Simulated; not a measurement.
# HfB: response to strain

Aim: deform HfB (zz strain of -2 %) and compute stress, forces and field gradients with LAPW, PAW and all-electron datasets made for the crystal.

Method: DFT LDA, scalar-relativistic.

### Step 1. The starting structure

The structure is cubic, space group Fm-3m (No. 225). Conventional cell: a = 4.620 Å, b = 4.620 Å, c = 4.620 Å, α = 90.00°, β = 90.00°, γ = 90.00°. Hf (site symmetry m-3m) has 6 B at 2.31 Å as nearest neighbours. Around B (site symmetry m-3m) lie 6 Hf at 2.31 Å.

Structure file:

```cif
data_structure
_symmetry_space_group_name_H-M 'P 1'
_symmetry_Int_Tables_number 1
_cell_length_a 3.2668
_cell_length_b 3.2668
_cell_length_c 3.2668
_cell_angle_alpha 60.000
_cell_angle_beta 60.000
_cell_angle_gamma 60.000
_cell_volume 24.65
loop_
_atom_site_label
_atom_site_type_symbol
_atom_site_fract_x
_atom_site_fract_y
_atom_site_fract_z
_atom_site_occupancy
Hf1 Hf 0.50000 0.50000 0.50000 1
B1 B 0.00000 0.00000 0.00000 1
```

Atoms are numbered in the order of the input: Hf1, B2.

### Step 2. The deformed structure

Space group Fm-3m before, I4/mmm after.

### Step 3. LAPW, all electrons

File input.yaml:

```yaml
crystal:
  lattice:
    - [0.0, 2.31, 2.2638]
    - [2.31, 0.0, 2.2638]
    - [2.31, 2.31, 0.0]
  atoms:
    - { symbol: Hf, position: [0.5, 0.5, 0.5] }
    - { symbol: B, position: [0.0, 0.0, 0.0] }
kpoints:
  mp_grid: { grid: [15, 15, 15] }
  band_path:
    path:
      - [0.0, 0.0, 0.0]
      - [0.0, 0.5, 0.5]
      - [0.25, 0.75, 0.5]
      - [0.0, 0.5, 0.0]
      - [0.0, 0.0, 0.0]
      - [0.5, 0.5, 0.0]
      - [0.3801541025, 0.6198458975, 0.0]
      - [-0.3801541025, 0.3801541025, 0.0]
      - [0.0, 0.0, 0.0]
    npoints: 5
scf:
  occupations: { method: fermi_dirac, width: 0.05 }
hamiltonian:
  xc: lda
  pseudopotentials: { kind: all_electron, lapw: { basis_error: 0.00025 } }
output:
  forces: true
  stress: true
  eigenvalues: true
```

On the command line:

```console
> dft run input.yaml --threads 1 --pin off --max-ram 3072MiB --backend cpu --events-out ev --progress --plain --runs-dir out
```

The program printed, cut to the lines that bear on the results:

```text
LAPW: plane waves up to 9.582 Å⁻¹, error target 2.5e-4 eV per atom; small_component_spin mean_spin; B in spheres of 0.895 Å, 5 of its electrons in bands, Dirac shells []; Hf in spheres of 1.368 Å, 42 of its electrons in bands, Dirac shells []
[...]
Pseudopotentials: kind: all_electron
Pseudopotential: Hf, LAPW, valence charge 42, Koelling and Harmon's equation, gaussian nucleus
Pseudopotential: B, LAPW, valence charge 5, Koelling and Harmon's equation, gaussian nucleus
Functional definition: SPW92
[...]
Crystal: 2 atoms, lattice volume = 24.160 Å³
Basis set: ecut = 349.83822615547234 eV, 339 PW (Γ), exchange–correlation at level 2
Bands: 29, of which v1, the nominal top of the filled ones, is band 24 counted from 1 (23 counted from 0)
Symmetry: 16 space group operations
Space group: I4/mmm (ITA 139), of the structure as read, at distance tolerance 2.9e-5 Å
k-points: 288 of 3375
[...]
SCF iter   1: F=—  HF=-410677.642402 eV  |F-HF|=—  |Δ(HF+E_count)|=         —  Δρ=8.23e-2  dr2=2.28e0  ethr=4.84e-3  ⟨swp⟩=2.0  Hψ=50737  notcnv=0
[...]
the basis was enlarged: its passes take 736.7 KiB over the memory plan, 1 of 1 planned eigensolver slots
[...]
SCF iter   9: F=-410676.667641 eV  HF=-410676.667641 eV  |F-HF|=6.46e-9  |Δ(HF+E_count)|=   7.46e-8  Δρ=7.94e-6  dr2=1.10e-8  ethr=7.24e-10  ⟨swp⟩=3.0  Hψ=24600  notcnv=0
[...]
NSCF: frozen V_eff on 41 k-points
SCF converged after 9 iterations
Free energy (F): -410676.667641 eV
[...]
E sigma→0 (E₀):  -410676.663578 eV
Entropy (-TS):   -0.008125 eV (-4.063 meV/atom)
Fermi energy:    20.179837 eV
[...]
--- Forces (eV/Å), atoms counted from 1 ---
  atom   1  Hf     0.00000000     0.00000000     0.00000000
  atom   2  B     -0.00000000     0.00000000    -0.00000000
[...]
--- Stress (GPa, compression-positive) ---
       20.231990       0.000000       0.000000
        0.000000      20.231990       0.000000
        0.000000       0.000000      30.799860
  P = ⅓ Tr σ = 23.7546 GPa (237.546 kbar)
--- Band table (eV; the first three rows and the last of 288) ---
[...]
```

Run time: 62 s. Hardware: 1 thread of Intel Xeon Platinum 8488C (Sapphire Rapids), shared host; peak memory 0.98 GiB.

Result: pressure 23.75 GPa; no gap.

### Step 4. PAW on the default files

File input.yaml:

```yaml
crystal:
  lattice:
    - [0.0, 2.31, 2.2638]
    - [2.31, 0.0, 2.2638]
    - [2.31, 2.31, 0.0]
  atoms:
    - { symbol: Hf, position: [0.5, 0.5, 0.5] }
    - { symbol: B, position: [0.0, 0.0, 0.0] }
kpoints:
  mp_grid: { grid: [15, 15, 15] }
scf:
  occupations: { method: fermi_dirac, width: 0.05 }
hamiltonian:
  xc: lda
  pseudopotentials: { kind: paw }
output:
  forces: true
  stress: true
  eigenvalues: true
  efg: { contact_densities: true }
```

On the command line:

```console
> dft run input.yaml --threads 1 --pin off --max-ram 3072MiB --backend cpu --events-out ev --progress --plain --runs-dir out
```

The program printed, cut to the lines that bear on the results:

```text
Hf: output.efg is read without spin–orbit coupling, which moves field gradients at and beside such atoms by some per cent and up to a factor of two; PAW files take it under magnetization.noncollinear and magnetization.spin_orbit
[...]
Pseudopotentials: kind: paw
Pseudopotential: Hf, paw, valence charge 26, recommended cutoff 420 eV (normal)
Pseudopotential: B, paw, valence charge 3, recommended cutoff 420 eV (normal)
[... 1 set-up line as earlier in the session ...]
[...]
Crystal: 2 atoms, lattice volume = 24.160 Å³
Basis set: ecut = 420 eV, 499 PW (Γ)
Bands: 19, of which v1, the nominal top of the filled ones, is band 15 counted from 1 (14 counted from 0)
[... 2 set-up lines as earlier in the session ...]
k-points: 288 of 3375
[...]
  atom   1  Hf     0.00000000    -0.00000000    -0.00000000
  atom   2  B     -0.00000000     0.00000000     0.00000000
[...]
--- Stress (GPa, compression-positive) ---
       20.183639       0.000000       0.000000
        0.000000      20.183639       0.000000
        0.000000       0.000000      30.744057
  P = ⅓ Tr σ = 23.7038 GPa (237.038 kbar)
--- PAW observables at the nuclei: V_zz in 10²¹ V/m², potentials from the cell's mean, atoms counted from 1 ---
  atom   1  Hf V_zz =    -3.660780   η = 0.0000   by run symmetry: allowed
            electrostatic potential = -14186.139327 V   contact ρ = 7500214.343020 e/Å³
  atom   2  B  V_zz =    -0.040317   η = 0.0000   by run symmetry: allowed
            electrostatic potential = -338.577392 V   contact ρ = 478.182493 e/Å³
--- Band table (eV; the first three rows and the last of 288) ---
  k-point 0: bands = ["-40.0378", "-8.5416", "-8.5310", "-8.5310", "9.9265", "9.9265", "9.9274", "9.9284", "10.0238", "10.0238", "10.0269", "10.2467", "21.7914", "21.7914", "22.0387", "23.8222", "23.8222", "23.8264", "23.9835"]
[...]
```

Wall time 6.5 s (1 thread of Intel Xeon Platinum 8488C (Sapphire Rapids), shared host); peak memory 0.49 GiB.

In short: pressure 23.70 GPa; no gap; Vzz Hf1 -3.66 (η = 0.00), B2 -0.04 (η = 0.00) (10²¹ V/m²).

### Step 5. Datasets made for this crystal

input.yaml, as its differences from that of step 4:

```diff
@@ -14,3 +14,3 @@
   xc: lda
-  pseudopotentials: { kind: paw }
+  pseudopotentials: { kind: all_electron, datasets: crystal }
 output:
```

On the command line:

```console
> dft run input.yaml --threads 1 --pin off --max-ram 3072MiB --backend cpu --events-out ev --progress --plain --runs-dir out
```

The program printed, cut to the lines that bear on the results:

```text
[...]
Hf: output.efg is read without spin–orbit coupling, which moves field gradients at and beside such atoms by some per cent and up to a factor of two; PAW files take it under magnetization.noncollinear and magnetization.spin_orbit
[...]
[... 1 set-up line as earlier in the session ...]
Pseudopotential: Hf, paw, valence charge 26, recommended cutoff 400 eV (normal), Koelling and Harmon's equation, gaussian nucleus
Pseudopotential: B, paw, valence charge 3, recommended cutoff 400 eV (normal), Koelling and Harmon's equation, gaussian nucleus
[... 1 set-up line as earlier in the session ...]
[...]
Crystal: 2 atoms, lattice volume = 24.160 Å³
Basis set: ecut = 400 eV, 443 PW (Γ)
Bands: 19, of which v1, the nominal top of the filled ones, is band 15 counted from 1 (14 counted from 0)
[... 2 set-up lines as earlier in the session ...]
[...]
  atom   1  Hf     0.00000000     0.00000000    -0.00000000
  atom   2  B     -0.00000000     0.00000000     0.00000000
[...]
--- Stress (GPa, compression-positive) ---
       20.232413       0.000000       0.000000
        0.000000      20.232413       0.000000
        0.000000       0.000000      30.800748
  P = ⅓ Tr σ = 23.7552 GPa (237.552 kbar)
--- PAW observables at the nuclei: V_zz in 10²¹ V/m², potentials from the cell's mean, atoms counted from 1 ---
  atom   1  Hf V_zz =    -3.780442   η = 0.0000   by run symmetry: allowed
            electrostatic potential = -14180.277706 V   contact ρ = 7496562.301885 e/Å³
  atom   2  B  V_zz =    -0.040189   η = 0.0000   by run symmetry: allowed
            electrostatic potential = -336.518711 V   contact ρ = 478.215160 e/Å³
--- Band table (eV; the first three rows and the last of 288) ---
  k-point 0: bands = ["-39.6355", "-8.1412", "-8.1305", "-8.1305", "10.3400", "10.3400", "10.3417", "10.3418", "10.4379", "10.4379", "10.4409", "10.6443", "22.1868", "22.1868", "22.4340", "24.2235", "24.2235"]
[...]
```

It took 31 s on 1 thread of Intel Xeon Platinum 8488C (Sapphire Rapids), shared host; peak memory 0.83 GiB.

In short: pressure 23.76 GPa; no gap; Vzz Hf1 -3.78 (η = 0.00), B2 -0.04 (η = 0.00) (10²¹ V/m²).

### Step 6. Stress and forces compared

Stress (GPa, compression positive):

```csv
method,xx,yy,zz,yz,xz,xy
LAPW,20.23,20.23,30.80,0.00,0.00,0.00
PAW,20.18,20.18,30.74,0.00,0.00,0.00
crystal datasets,20.23,20.23,30.80,0.00,0.00,0.00
```

| method | pressure (GPa) | Vzz Hf1 (10²¹ V/m²) | Vzz B2 (10²¹ V/m²) | SCF cycles, all passes |
| --- | --- | --- | --- | --- |
| LAPW | 23.75 | – | – | 9 |
| PAW | 23.70 | -3.66 | -0.04 | 6 |
| crystal datasets | 23.76 | -3.78 | -0.04 | 10 |

### Step 7. Outcome

| quantity | value |
| --- | --- |
| pressure | LAPW 23.75, PAW 23.70, crystal datasets 23.76 GPa |
| largest shear or deviatoric stress (LAPW) | 7.05 GPa |

What this shows: The largest part of the stress beyond the pressure is 7.05 GPa in size, in the zz component; the atoms are carried along and not relaxed. No run of the undeformed cell stands beside it, so the pressure holds what the given cell had before the change. PAW: stress within 0.06 GPa of LAPW. Crystal datasets: stress within 0.01 GPa of LAPW. Spin-orbit coupling is left out, though the cell holds Hf; in elements this heavy it can shift bands and gaps by tenths of an eV.
